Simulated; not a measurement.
# Dy3TaF2: one candidate of a structure search, part 2 of 3

Where does this trial cell of Dy3TaF2 go when cell and atoms are let free?

DFT PBE, scalar-relativistic, plane waves, PAW; 4f electrons in the core of a trivalent norm-conserving potential.

### Step 4. Coarse relaxation

input.yaml

```yaml
crystal:
  lattice:
    - [4.07821356, 0.0, 0.0]
    - [-2.03910678, 3.53183655, 0.0]
    - [0.0, 0.0, 8.02201495]
  atoms:
    - { symbol: Dy, position: [0.66666667, 0.33333333, 0.5] }
    - { symbol: Dy, position: [0.0, 0.0, 0.0] }
    - { symbol: Dy, position: [0.0, 0.0, 0.5] }
    - { symbol: Ta, position: [0.66666667, 0.33333333, 0.0] }
    - { symbol: F, position: [0.33333333, 0.66666667, 0.24282201] }
    - { symbol: F, position: [0.33333333, 0.66666667, 0.75717799] }
basis:
  ecutwfc: 630
kpoints:
  mp_grid: { grid: [6, 6, 2] }
hamiltonian:
  xc: pbe
  pseudopotentials:
    kind: paw
    paw: { Dy: "pseudopotentials/pbe/nc/lanthanide_3plus/Dy.nc.paw" }
scf:
  occupations: { method: gaussian, width: 0.1 }
  lower_state_search: "off"
output:
  forces: true
  stress: true
  eigenvalues: true
relax:
  adjacent_minimum: "off"
  f_tol: 0.04
  max_steps: 70
  cell: { stress_tol: 0.4 }
```

Run with:

```
dft run input.yaml --threads 1 --pin off --max-ram 2560MiB --backend cpu --events-out ev --progress --plain --runs-dir out
```

Output:

```text
Warning: RAYON_NUM_THREADS=1 ignored (pool sized by the plan → 1); use --threads N
Dy: read from a norm-conserving record beside PAW files; such a site has no one-centre terms, and under a hybrid no exact exchange with its core (scaled_semilocal), whatever hamiltonian.pseudopotentials.frozen_core_exchange says
Engine: dft, aarch64-unknown-linux-gnu
Pseudopotentials: kind: paw
Pseudopotential: Dy, nc, valence charge 11, recommended cutoff 625.861884 eV (normal), <dir>
Pseudopotential: Ta, paw, valence charge 13, recommended cutoff 420 eV (normal), Ta.paw
Pseudopotential: F, paw, valence charge 7, recommended cutoff 420 eV (normal), F.paw
Functional definition: PBE
  parameter kappa = 0.804
  parameter beta = 0.06672455060314922
  exchange = pbe_x(kappa = kappa, mu = beta*pi^2/3)
  correlation = pbe_c(beta = beta)
Crystal: 6 atoms, lattice volume = 115.546 Å³
Basis set: ecut = 630 eV, 4191 PW (Γ), exchange–correlation on 72×72×144 points (8 copies of the dense FFT grid, shifted against one another)
Bands: 36, of which v1, the nominal top of the filled ones, is band 30 counted from 1 (29 counted from 0)
Symmetry: 12 space group operations
Space group: P-6m2 (ITA 187), of the structure as read, at distance tolerance 4.9e-5 Å
k-points: 14 of 72 (time reversal used)
Non-local potential: Dy, projectors of the file, l = 0: 2, l = 1: 2, l = 2: 2, l = 3: 1
Non-local potential: Ta, projectors of the file, l = 0: 3, l = 1: 2, l = 2: 2, l = 3: 1
Non-local potential: F, projectors of the file, l = 0: 2, l = 1: 2, l = 2: 1
PAW form: soft (Blöchl's): semilocal exchange-correlation on the pseudo side does not see the compensation charge
PAW one-centre angular grid: Ta, 590 points (default); XC on 64 Gauss nodes
PAW one-centre angular grid: F, 110 points (default); XC on 64 Gauss nodes
Initial density: superposition of atomic densities (chi_scale 0.1, normalization cell, long waves kept (reshape's long-wave potential 0.19 eV rms))
Initial wavefunctions: pseudopotential atomic-orbital guess
Functional: x = pbe(κ = 0.804, μ = 0.2195149727645171), c = pbe(β = 0.06672455060314922)
SCF iter   1: F=—  HF=-15165.181369 eV  |F-HF|=—  |Δ(HF+E_count)|=         —  Δρ=6.15e-1  dr2=6.60e2  ethr=3.10e-3  ⟨swp⟩=7.9  Hψ=2637  notcnv=0
preconditioner: auto → Kerker (q_TF=auto, 2.446 Å⁻¹)  [metal: Δε(μ)=0.102 eV  Ē_g=6.079 eV  σ=0.100 eV  W_gap=0.46  n_scr=36 (ndim 8)  ℏωp=18.3 eV  f_vac=0.000  D(μ)=1.54/eV (n_scr^D=2)]
SCF iter   2: F=—  HF=-15104.664431 eV  |F-HF|=—  |Δ(HF+E_count)|=    6.05e1  Δρ=3.65e-1  dr2=8.89e1  ethr=3.10e-3  ⟨swp⟩=10.1  Hψ=3164  notcnv=0  defer=17
SCF iter   3: F=—  HF=-15081.172470 eV  |F-HF|=—  |Δ(HF+E_count)|=    2.35e1  Δρ=1.43e-1  dr2=1.67e1  ethr=3.10e-3  ⟨swp⟩=7.7  Hψ=1478  notcnv=0  defer=7
SCF iter   4: F=—  HF=-15077.409797 eV  |F-HF|=—  |Δ(HF+E_count)|=    3.76e0  Δρ=4.56e-2  dr2=2.88e0  ethr=3.10e-3  ⟨swp⟩=6.2  Hψ=1587  notcnv=0  defer=7
SCF iter   5: F=—  HF=-15076.995416 eV  |F-HF|=—  |Δ(HF+E_count)|=   4.14e-1  Δρ=1.11e-2  dr2=4.97e-1  ethr=3.10e-3  ⟨swp⟩=4.6  Hψ=990  notcnv=0  defer=6
SCF iter   6: F=—  HF=-15076.949199 eV  |F-HF|=—  |Δ(HF+E_count)|=   4.62e-2  Δρ=5.70e-3  dr2=6.39e-2  ethr=8.28e-4  ⟨swp⟩=3.4  Hψ=895  notcnv=0  defer=6
SCF iter   7: F=—  HF=-15076.949319 eV  |F-HF|=—  |Δ(HF+E_count)|=   1.21e-4  Δρ=6.58e-3  dr2=5.19e-2  ethr=1.06e-4  ⟨swp⟩=3.2  Hψ=1000  notcnv=0  defer=6
SCF iter   8: F=—  HF=-15076.940833 eV  |F-HF|=—  |Δ(HF+E_count)|=   8.49e-3  Δρ=1.12e-3  dr2=3.18e-3  ethr=8.64e-5  ⟨swp⟩=2.5  Hψ=733  notcnv=0  defer=5
SCF iter   9: F=—  HF=-15076.940483 eV  |F-HF|=—  |Δ(HF+E_count)|=   3.50e-4  Δρ=5.46e-4  dr2=5.29e-4  ethr=5.30e-6  ⟨swp⟩=2.9  Hψ=881  notcnv=0  defer=5
SCF iter  10: F=—  HF=-15076.940405 eV  |F-HF|=—  |Δ(HF+E_count)|=   7.77e-5  Δρ=9.74e-5  dr2=7.95e-6  ethr=8.82e-7  ⟨swp⟩=3.0  Hψ=822  notcnv=0  defer=5
SCF iter  11: F=—  HF=-15076.940375 eV  |F-HF|=—  |Δ(HF+E_count)|=   3.01e-5  Δρ=2.12e-5  dr2=6.13e-7  ethr=1.32e-8  ⟨swp⟩=3.6  Hψ=1076  notcnv=0  defer=5
SCF iter  12: F=-15076.940375 eV  HF=-15076.940375 eV  |F-HF|=1.66e-9  |Δ(HF+E_count)|=   1.28e-7  Δρ=4.15e-6  dr2=2.59e-8  ethr=1.67e-10  ⟨swp⟩=18.7  Hψ=3822  notcnv=0
SCF 1 converged in 12 iterations: F = -15076.940375 eV  dr2 = 2.59e-8
relax step   1: F+E_penalty+E_count = -15076.94037540 eV  Δ(F+E_penalty+E_count) = +0.000e0 eV  max|allowed force component| = 3.405e-1 eV/Å  Δτ_max = 0.0000 Å  P = +18.868 GPa  Ω = 115.546 Å³  (12 SCF iters, dr2 threshold 1.00e-7 eV, accepted)
Crystal: 6 atoms, lattice volume = 124.638 Å³
Basis set: ecut = 630 eV, 4491 PW (Γ), exchange–correlation on 72×72×144 points (8 copies of the dense FFT grid, shifted against one another)
Initial density: handed on by an earlier stage of this run
Initial wavefunctions: those handed on with the density
SCF iter   1: F=—  HF=-15079.507814 eV  |F-HF|=—  |Δ(HF+E_count)|=         —  Δρ=3.40e-2  dr2=5.63e0  ethr=3.10e-3  ⟨swp⟩=10.4  Hψ=2656  notcnv=0
preconditioner: auto → Kerker (q_TF=auto, 2.415 Å⁻¹)  [metal: Δε(μ)=0.022 eV  Ē_g=4.172 eV  σ=0.100 eV  W_gap=0.12  n_scr=36 (ndim 8)  ℏωp=16.3 eV  f_vac=0.000  D(μ)=9.56/eV (n_scr^D=110)]
SCF iter   2: F=—  HF=-15079.058026 eV  |F-HF|=—  |Δ(HF+E_count)|=   4.50e-1  Δρ=1.55e-2  dr2=9.51e-1  ethr=3.10e-3  ⟨swp⟩=3.2  Hψ=783  notcnv=0  defer=5
SCF iter   3: F=—  HF=-15078.961554 eV  |F-HF|=—  |Δ(HF+E_count)|=   9.65e-2  Δρ=7.92e-3  dr2=2.36e-1  ethr=1.58e-3  ⟨swp⟩=2.4  Hψ=636  notcnv=0  defer=5
SCF iter   4: F=—  HF=-15078.895590 eV  |F-HF|=—  |Δ(HF+E_count)|=   6.60e-2  Δρ=2.93e-3  dr2=3.15e-2  ethr=3.93e-4  ⟨swp⟩=2.9  Hψ=924  notcnv=0  defer=5
SCF iter   5: F=—  HF=-15078.891960 eV  |F-HF|=—  |Δ(HF+E_count)|=   3.63e-3  Δρ=9.90e-4  dr2=1.22e-3  ethr=5.26e-5  ⟨swp⟩=2.6  Hψ=898  notcnv=0  defer=5
SCF iter   6: F=—  HF=-15078.892253 eV  |F-HF|=—  |Δ(HF+E_count)|=   2.93e-4  Δρ=3.45e-4  dr2=4.50e-4  ethr=2.04e-6  ⟨swp⟩=3.2  Hψ=1009  notcnv=0  defer=5
SCF iter   7: F=—  HF=-15078.892194 eV  |F-HF|=—  |Δ(HF+E_count)|=   5.94e-5  Δρ=8.67e-5  dr2=1.48e-5  ethr=7.49e-7  ⟨swp⟩=2.5  Hψ=749  notcnv=0  defer=5
SCF iter   8: F=—  HF=-15078.892194 eV  |F-HF|=—  |Δ(HF+E_count)|=   5.25e-7  Δρ=3.67e-5  dr2=1.99e-6  ethr=2.47e-8  ⟨swp⟩=3.3  Hψ=1002  notcnv=0  defer=5
SCF iter   9: F=-15078.892194 eV  HF=-15078.892194 eV  |F-HF|=3.56e-7  |Δ(HF+E_count)|=   4.89e-8  Δρ=1.00e-5  dr2=4.63e-7  ethr=1.00e-9  ⟨swp⟩=14.0  Hψ=2906  notcnv=0
SCF 2 converged in 9 iterations: F = -15078.892194 eV  dr2 = 4.63e-7
relax step   2: F+E_penalty+E_count = -15078.89219397 eV  Δ(F+E_penalty+E_count) = -1.952e0 eV  max|allowed force component| = 4.696e-1 eV/Å  Δτ_max = 0.0269 Å  P = +10.584 GPa  Ω = 124.638 Å³  energy of the carried Pulay correction = -4.247e-3 eV  (9 SCF iters, dr2 threshold 6.00e-7 eV, accepted)
Crystal: 6 atoms, lattice volume = 129.616 Å³
Basis set: ecut = 630 eV, 4609 PW (Γ), exchange–correlation on 72×72×144 points (8 copies of the dense FFT grid, shifted against one another)
SCF iter   1: F=—  HF=-15081.363742 eV  |F-HF|=—  |Δ(HF+E_count)|=         —  Δρ=2.79e-2  dr2=5.70e0  ethr=3.10e-3  ⟨swp⟩=9.8  Hψ=2811  notcnv=0
preconditioner: auto → Kerker (q_TF=auto, 2.400 Å⁻¹)  [metal: Δε(μ)=0.027 eV  Ē_g=3.769 eV  σ=0.100 eV  W_gap=0.15  n_scr=34 (ndim 8)  ℏωp=16.0 eV  f_vac=0.000  D(μ)=10.47/eV (n_scr^D=134)]
SCF iter   2: F=—  HF=-15080.928704 eV  |F-HF|=—  |Δ(HF+E_count)|=   4.35e-1  Δρ=1.23e-2  dr2=4.55e-1  ethr=3.10e-3  ⟨swp⟩=3.1  Hψ=745  notcnv=0  defer=6
SCF iter   3: F=—  HF=-15080.835077 eV  |F-HF|=—  |Δ(HF+E_count)|=   9.36e-2  Δρ=6.42e-3  dr2=1.21e-1  ethr=7.58e-4  ⟨swp⟩=2.6  Hψ=847  notcnv=0  defer=7
SCF iter   4: F=—  HF=-15080.807380 eV  |F-HF|=—  |Δ(HF+E_count)|=   2.77e-2  Δρ=1.80e-3  dr2=1.26e-2  ethr=2.02e-4  ⟨swp⟩=2.5  Hψ=751  notcnv=0  defer=6
SCF iter   5: F=—  HF=-15080.806452 eV  |F-HF|=—  |Δ(HF+E_count)|=   9.29e-4  Δρ=9.58e-4  dr2=1.97e-3  ethr=2.09e-5  ⟨swp⟩=3.1  Hψ=940  notcnv=0  defer=4
SCF iter   6: F=—  HF=-15080.806430 eV  |F-HF|=—  |Δ(HF+E_count)|=   2.18e-5  Δρ=4.39e-4  dr2=8.35e-4  ethr=3.29e-6  ⟨swp⟩=3.1  Hψ=848  notcnv=0  defer=4
SCF iter   7: F=—  HF=-15080.806375 eV  |F-HF|=—  |Δ(HF+E_count)|=   5.50e-5  Δρ=1.03e-4  dr2=4.33e-5  ethr=1.39e-6  ⟨swp⟩=1.6  Hψ=629  notcnv=0  defer=4
SCF iter   8: F=—  HF=-15080.806361 eV  |F-HF|=—  |Δ(HF+E_count)|=   1.41e-5  Δρ=4.83e-5  dr2=1.34e-5  ethr=7.21e-8  ⟨swp⟩=3.1  Hψ=949  notcnv=0  defer=4
SCF iter   9: F=-15080.806361 eV  HF=-15080.806361 eV  |F-HF|=9.63e-8  |Δ(HF+E_count)|=   1.34e-7  Δρ=1.04e-5  dr2=2.03e-7  ethr=1.00e-9  ⟨swp⟩=11.6  Hψ=3332  notcnv=0
SCF 3 converged in 9 iterations: F = -15080.806361 eV  dr2 = 2.03e-7
relax step   3: F+E_penalty+E_count = -15080.80636050 eV  Δ(F+E_penalty+E_count) = -1.914e0 eV  max|allowed force component| = 6.519e-1 eV/Å  Δτ_max = 0.0644 Å  P = +6.824 GPa  Ω = 129.616 Å³  energy of the carried Pulay correction = -6.440e-3 eV  (9 SCF iters, dr2 threshold 6.00e-7 eV, accepted)
[... from here on, the SCF cycles and remarks between the steps are left out ...]
relax step   4: F+E_penalty+E_count = -15082.28446816 eV  Δ(F+E_penalty+E_count) = -1.478e0 eV  max|allowed force component| = 6.387e-1 eV/Å  Δτ_max = 0.0580 Å  P = +3.659 GPa  Ω = 131.728 Å³  energy of the carried Pulay correction = -7.343e-3 eV  (9 SCF iters, dr2 threshold 6.00e-7 eV, accepted)
relax step   5: F+E_penalty+E_count = -15083.29073957 eV  Δ(F+E_penalty+E_count) = -1.006e0 eV  max|allowed force component| = 6.134e-1 eV/Å  Δτ_max = 0.0535 Å  P = +2.085 GPa  Ω = 130.931 Å³  energy of the carried Pulay correction = -7.004e-3 eV  (9 SCF iters, dr2 threshold 6.00e-7 eV, accepted)
relax step   6: F+E_penalty+E_count = -15083.98853556 eV  Δ(F+E_penalty+E_count) = -6.978e-1 eV  max|allowed force component| = 4.984e-1 eV/Å  Δτ_max = 0.0598 Å  P = +1.811 GPa  Ω = 128.587 Å³  energy of the carried Pulay correction = -5.994e-3 eV  (9 SCF iters, dr2 threshold 6.00e-7 eV, accepted)
relax step   7: F+E_penalty+E_count = -15084.42422537 eV  Δ(F+E_penalty+E_count) = -4.357e-1 eV  max|allowed force component| = 1.978e-1 eV/Å  Δτ_max = 0.0703 Å  P = +2.173 GPa  Ω = 126.041 Å³  energy of the carried Pulay correction = -4.874e-3 eV  (9 SCF iters, dr2 threshold 6.00e-7 eV, accepted)
relax step   8: F+E_penalty+E_count = -15084.45982161 eV  Δ(F+E_penalty+E_count) = -3.560e-2 eV  max|allowed force component| = 3.258e-1 eV/Å  Δτ_max = 0.0723 Å  P = +2.241 GPa  Ω = 125.902 Å³  energy of the carried Pulay correction = -4.812e-3 eV  (8 SCF iters, dr2 threshold 6.00e-7 eV, accepted)
relax step   9: F+E_penalty+E_count = -15084.50464195 eV  Δ(F+E_penalty+E_count) = -4.482e-2 eV  max|allowed force component| = 2.605e-2 eV/Å  Δτ_max = 0.0787 Å  P = +0.025 GPa  Ω = 130.953 Å³  energy of the carried Pulay correction = -7.014e-3 eV  (9 SCF iters, dr2 threshold 6.00e-7 eV, accepted)
relax step  10: F+E_penalty+E_count = -15084.92997049 eV  Δ(F+E_penalty+E_count) = -4.253e-1 eV  max|allowed force component| = 2.631e-2 eV/Å  Δτ_max = 0.0000 Å  P = +2.788 GPa  Ω = 130.953 Å³  stress off target by 3.90e0 GPa  SCF on the basis re-selected at this cell (its energy is not comparable with the rows above)  (8 SCF iters)
relax step  11: F+E_penalty+E_count = -15085.06373014 eV  Δ(F+E_penalty+E_count) = -1.338e-1 eV  max|allowed force component| = 1.366e-2 eV/Å  Δτ_max = 0.0672 Å  P = +0.254 GPa  Ω = 140.822 Å³  energy of the carried Pulay correction = -6.848e-3 eV  (9 SCF iters, dr2 threshold 6.00e-7 eV, accepted)
iter 1 solved again at ethr=2.57e-7 eV; its pass at ethr=3.10e-3 eV (dr2=1.54e-4 eV) is discarded
SCF iter   1: F=—  HF=-15085.072481 eV  |F-HF|=—  |Δ(HF+E_count)|=         —  Δρ=2.65e-4  dr2=8.17e-6  ethr=2.57e-7  ⟨swp⟩=5.8  Hψ=4599  notcnv=0
preconditioner: auto → Kerker (q_TF=auto, 2.367 Å⁻¹)  [metal: Δε(μ)=0.023 eV  Ē_g=3.091 eV  σ=0.100 eV  W_gap=0.13  n_scr=22 (ndim 8)  ℏωp=15.3 eV  f_vac=0.000  D(μ)=9.09/eV (n_scr^D=84)]
SCF iter   2: F=—  HF=-15085.072490 eV  |F-HF|=—  |Δ(HF+E_count)|=   8.30e-6  Δρ=1.38e-4  dr2=2.23e-6  ethr=1.36e-8  ⟨swp⟩=3.1  Hψ=986  notcnv=0
SCF iter   3: F=—  HF=-15085.072489 eV  |F-HF|=—  |Δ(HF+E_count)|=   9.53e-7  Δρ=6.23e-6  dr2=5.72e-8  ethr=3.72e-9  ⟨swp⟩=2.1  Hψ=929  notcnv=0
SCF iter   4: F=—  HF=-15085.072489 eV  |F-HF|=—  |Δ(HF+E_count)|=   7.52e-9  Δρ=2.27e-6  dr2=1.89e-8  ethr=9.53e-11  ⟨swp⟩=3.0  Hψ=1017  notcnv=0
SCF iter   5: F=—  HF=-15085.072489 eV  |F-HF|=—  |Δ(HF+E_count)|=  7.53e-10  Δρ=1.58e-6  dr2=7.76e-9  ethr=3.15e-11  ⟨swp⟩=2.3  Hψ=731  notcnv=0
SCF iter   6: F=-15085.072489 eV  HF=-15085.072489 eV  |F-HF|=4.35e-10  |Δ(HF+E_count)|=  1.22e-10  Δρ=5.53e-7  dr2=1.11e-9  ethr=6.40e-12  ⟨swp⟩=9.4  Hψ=2475  notcnv=0
SCF 12 converged in 6 iterations: F = -15085.072489 eV  dr2 = 1.11e-9
relax step  12: F+E_penalty+E_count = -15085.07248862 eV  Δ(F+E_penalty+E_count) = -8.758e-3 eV  max|allowed force component| = 1.315e-2 eV/Å  Δτ_max = 0.0000 Å  P = +0.283 GPa  Ω = 140.822 Å³  stress off target by 2.94e-1 GPa  SCF on the basis re-selected at this cell (its energy is not comparable with the rows above)  (6 SCF iters)
basis re-selected at this cell: Δ(F+E_penalty+E_count) = -8.758e-3 eV, ΔP = +0.029 GPa vs the last step (what re-selecting the basis moved, of the pressure what is left beyond the Pulay correction that the steps carried, after the strain that the cell walked since its last selection, with what the two solves' SCF thresholds leave and, on support functions, any second-order correction that the steps lacked; it is no measure of the basis error at this ecutwfc). This SCF's stress stands 2.94e-1 GPa from its target on what of the cell is left free (relax.cell.stress_tol is 4.00e-1 GPa) and its largest allowed force component is 1.32e-2 eV/Å (relax.f_tol is 4.00e-2 eV/Å): within both
SCF converged after 6 iterations
Free energy (F): -15085.072489 eV
Harris-Foulkes:  -15085.072489 eV  (|F-HF|=4.35e-10)
Internal energy: -15085.027023 eV  (E = F + TS)
E sigma→0 (E₀):  -15085.049756 eV
Entropy (-TS):   -0.045466 eV (-7.578 meV/atom)
Fermi energy:    9.173240 eV
--- Per-component energies (eV) ---
  E_band       = -635.145038
  E_kinetic    = 1638.463519
  E_local      = -3665.881250  (includes V_loc(G=0)·N_el)
  E_nonlocal   = 234.014216
  E_hartree    = 1202.634328
  E_xc         = -1267.290441
  E_vxc        = -1005.835616  (∫ρ·V_xc dr)
  E_paw        = -8795.002578  (= ΣΔE_a)
  E_vpaw       = -241.175244  (= ΣTr[D̂ρ^β])
  E_aug_tail   = 0.000799  (compensation charges beyond the density's cutoff)
  E_ewald      = -4431.965616
  E_smearing   = -0.045466  (= −TS)
  E_closure    = 0.000000  (closes the sum)
  Σ components = -15085.072489   (vs F -15085.072489, Δ=0.00e0)
--- Forces (eV/Å), atoms counted from 1 ---
  atom   1  Dy     0.00000000     0.00000000     0.00000000
  atom   2  Dy     0.00000000    -0.00000000    -0.00000000
  atom   3  Dy     0.00000000    -0.00000000    -0.00000000
  atom   4  Ta     0.00000000     0.00000000     0.00000000
  atom   5  F      0.00000000    -0.00000000     0.01315144
  atom   6  F     -0.00000000    -0.00000000    -0.01315144
  max |Σ_I F_I| component: 2.89e-17 eV/Å
--- Stress (GPa, compression-positive) ---
        0.294455       0.000000       0.000000
        0.000000       0.294455       0.000000
        0.000000       0.000000       0.260827
  P = ⅓ Tr σ = 0.2832 GPa (2.832 kbar)
--- Band table (eV; the first three rows and the last of 14) ---
  k-point 0: bands = ["-58.7183", "-38.8135", "-38.3762", "-37.7722", "-25.2385", "-25.2385", "-25.1897", "-15.2016", "-14.9342", "-14.9342", "-14.0500", "-14.0337", "-14.0337", "-13.5558", "-13.5558", "-13.1148", "-12.5137", "-12.2603", "4.9642", "5.3055", "5.3600", "5.3600", "5.9023", "5.9023", "7.0154", "7.8239", "7.8239", "8.1394", "8.5779", "9.2716", "9.7856", "9.7856", "10.7509", "10.7509", "10.9488", "10.9488"]
  k-point 1: bands = ["-58.7183", "-38.8054", "-38.3769", "-37.7830", "-25.2384", "-25.2384", "-25.1731", "-14.9274", "-14.9274", "-14.6558", "-14.1064", "-14.0283", "-14.0283", "-13.8128", "-13.5742", "-13.5742", "-12.4697", "-12.3033", "5.5046", "5.5046", "5.5325", "5.7418", "5.7476", "5.7476", "7.3607", "7.5382", "9.0810", "9.0810", "9.1084", "9.1084", "9.8805", "10.3087", "10.4533", "10.4533", "11.3998", "11.3998"]
  k-point 2: bands = ["-58.7183", "-38.8102", "-38.3798", "-37.7723", "-25.2386", "-25.2376", "-25.1897", "-15.1988", "-14.9505", "-14.8991", "-14.0759", "-14.0520", "-14.0145", "-13.5599", "-13.5546", "-13.1151", "-12.5059", "-12.2623", "4.7745", "5.1567", "5.3842", "5.8220", "5.8576", "6.0096", "7.0124", "7.9172", "8.0136", "8.1431", "8.4942", "9.2303", "9.5066", "9.5520", "10.1534", "10.6344", "10.7349", "11.0131"]
  k-point 13: bands = ["-58.7182", "-38.7898", "-38.3938", "-37.7835", "-25.2396", "-25.2342", "-25.1729", "-15.0313", "-14.6541", "-14.6265", "-14.3181", "-14.1355", "-13.9186", "-13.8087", "-13.5844", "-13.5747", "-12.4576", "-12.3029", "5.3841", "5.4119", "5.5340", "5.6058", "5.7168", "6.3645", "8.1488", "8.7804", "8.7996", "8.8084", "8.9363", "9.0372", "9.1294", "9.2742", "10.0488", "10.2980", "10.5438", "10.6118"]
--- Relaxed structure (10 steps of the walk, 10 accepted, 2 SCFs on fresh bases) ---
  F+E_penalty+E_count = -15085.07248862 eV   max|allowed force component| = 1.315e-2 eV/Å   (the final SCF, on the basis selected at the relaxed cell)
  cell:  # Å, volume = 140.8222 Å³
    - [5.298485480381658, -1.5050902794990455e-33, 2.1501289707129223e-34]
    - [-2.649242740190829, 4.588623027593511, 1.3883795970827441e-18]
    - [4.229392718541779e-34, 3.153487352614841e-18, 5.792114092495515]
  atoms:
    - { symbol: Dy, position: [0.6666666666666666, 0.3333333333333333, 0.49999999999999994] }
    - { symbol: Dy, position: [1.686471482128142e-33, 2.2493852458150616e-33, 1.0478516667985169e-34] }
    - { symbol: Dy, position: [-4.81482486096809e-34, 3.851859888774472e-34, 0.49999999999999994] }
    - { symbol: Ta, position: [0.6666666666666666, 0.3333333333333333, -2.1666711874356403e-34] }
    - { symbol: F, position: [0.3333333333333333, 0.6666666666666666, 0.27513076742026965] }
    - { symbol: F, position: [0.3333333333333333, 0.6666666666666666, 0.7248692325797303] }
```

It took 2 min on 1 thread of Arm Neoverse V2, shared host; peak memory 0.46 GiB.

The steps of the relaxation:

| step | E - E(step 1) (eV/cell) | largest force component (eV/Å) | pressure (GPa) | volume (Å³) |
| --- | --- | --- | --- | --- |
| 1 | 0.0000 | 0.3405 | 18.87 | 115.55 |
| 2 | -1.9518 | 0.4696 | 10.58 | 124.64 |
| 3 | -3.8660 | 0.6519 | 6.82 | 129.62 |
| 4 | -5.3441 | 0.6387 | 3.66 | 131.73 |
| 5 | -6.3504 | 0.6134 | 2.09 | 130.93 |
| 6 | -7.0482 | 0.4984 | 1.81 | 128.59 |
| 7 | -7.4839 | 0.1978 | 2.17 | 126.04 |
| 8 | -7.5194 | 0.3258 | 2.24 | 125.90 |
| 9 | -7.5643 | 0.0261 | 0.03 | 130.95 |
| 10 | -7.9896 | 0.0263 | 2.79 | 130.95 |
| 11 | -8.1234 | 0.0137 | 0.25 | 140.82 |
| 12 | -8.1321 | 0.0132 | 0.28 | 140.82 |

Step 1 is the start. Steps 10, 12 each repeat the geometry before them on a plane-wave basis chosen anew, so the energy can jump there without any move.

|  | before | after | change |
| --- | --- | --- | --- |
| a (Å) | 4.078 | 5.298 | +29.9 % |
| b (Å) | 4.078 | 5.298 | +29.9 % |
| c (Å) | 8.022 | 5.792 | -27.8 % |
| volume (Å³/atom) | 19.26 | 23.47 | +21.9 % |
| shortest distance (Å) | 2.355 | 2.605 | +10.6 % |
| space group (0.01 Å) | P-6m2 | P-6m2 | same |

The run keeps the 12 symmetry operations of the start, so it could not have lowered the symmetry.

### Step 5. Another rough relaxation

The end of the coarse run is made exact in the group found at a tolerance of 0.06 Å and reduced to its primitive cell.

input.yaml

```yaml
crystal:
  lattice:
    - [5.2984854804, 0.0, 0.0]
    - [-2.6492427402, 4.5886230276, 0.0]
    - [0.0, 0.0, 5.7921140925]
  atoms:
    - { symbol: Dy, position: [0.6666666667, 0.3333333333, 0.5] }
    - { symbol: Dy, position: [0.0, 0.0, 0.0] }
    - { symbol: Dy, position: [0.0, 0.0, 0.5] }
    - { symbol: Ta, position: [0.6666666667, 0.3333333333, 0.0] }
    - { symbol: F, position: [0.3333333333, 0.6666666667, 0.2751307674] }
    - { symbol: F, position: [0.3333333333, 0.6666666667, 0.7248692326] }
basis:
  ecutwfc: 630
kpoints:
  mp_grid: { grid: [6, 6, 4] }
hamiltonian:
  xc: pbe
  pseudopotentials:
    kind: paw
    paw: { Dy: "pseudopotentials/pbe/nc/lanthanide_3plus/Dy.nc.paw" }
scf:
  occupations: { method: gaussian, width: 0.1 }
  lower_state_search: "off"
output:
  forces: true
  stress: true
  eigenvalues: true
relax:
  adjacent_minimum: "off"
  f_tol: 0.04
  max_steps: 70
  cell: { stress_tol: 0.4 }
```

Run with:

```
dft run input.yaml --threads 1 --pin off --max-ram 2560MiB --backend cpu --events-out ev --progress --plain --runs-dir out
```

Output, cut to the lines that bear on the results:

```text
[...]
relax step   4: F+E_penalty+E_count = -15085.15844530 eV  Δ(F+E_penalty+E_count) = -6.275e-4 eV  max|allowed force component| = 1.443e-2 eV/Å  Δτ_max = 0.0000 Å  P = -0.028 GPa  Ω = 141.453 Å³  stress off target by 6.75e-2 GPa  SCF on the basis re-selected at this cell (its energy is not [...]
SCF converged after 6 iterations
Free energy (F): -15085.158445 eV
[...]
E sigma→0 (E₀):  -15085.133129 eV
[...]
    - { symbol: Dy, position: [2.4029000213578484e-35, 7.986310223548233e-35, -4.991624382949218e-20] }
    - { symbol: Dy, position: [1.3705507670140268e-36, 5.555440615358733e-34, 0.49999999999999994] }
    - { symbol: Ta, position: [0.6666666666666666, 0.3333333333333333, -4.991624382949218e-20] }
    - { symbol: F, position: [0.3333333333333333, 0.6666666666666666, 0.2804171300079176] }
    - { symbol: F, position: [0.3333333333333333, 0.6666666666666666, 0.7195828699920823] }
```

Run time: 78 s. Hardware: 1 thread of Arm Neoverse V2, shared host; peak memory 0.48 GiB.

(Part 2 of 3 ends here.)
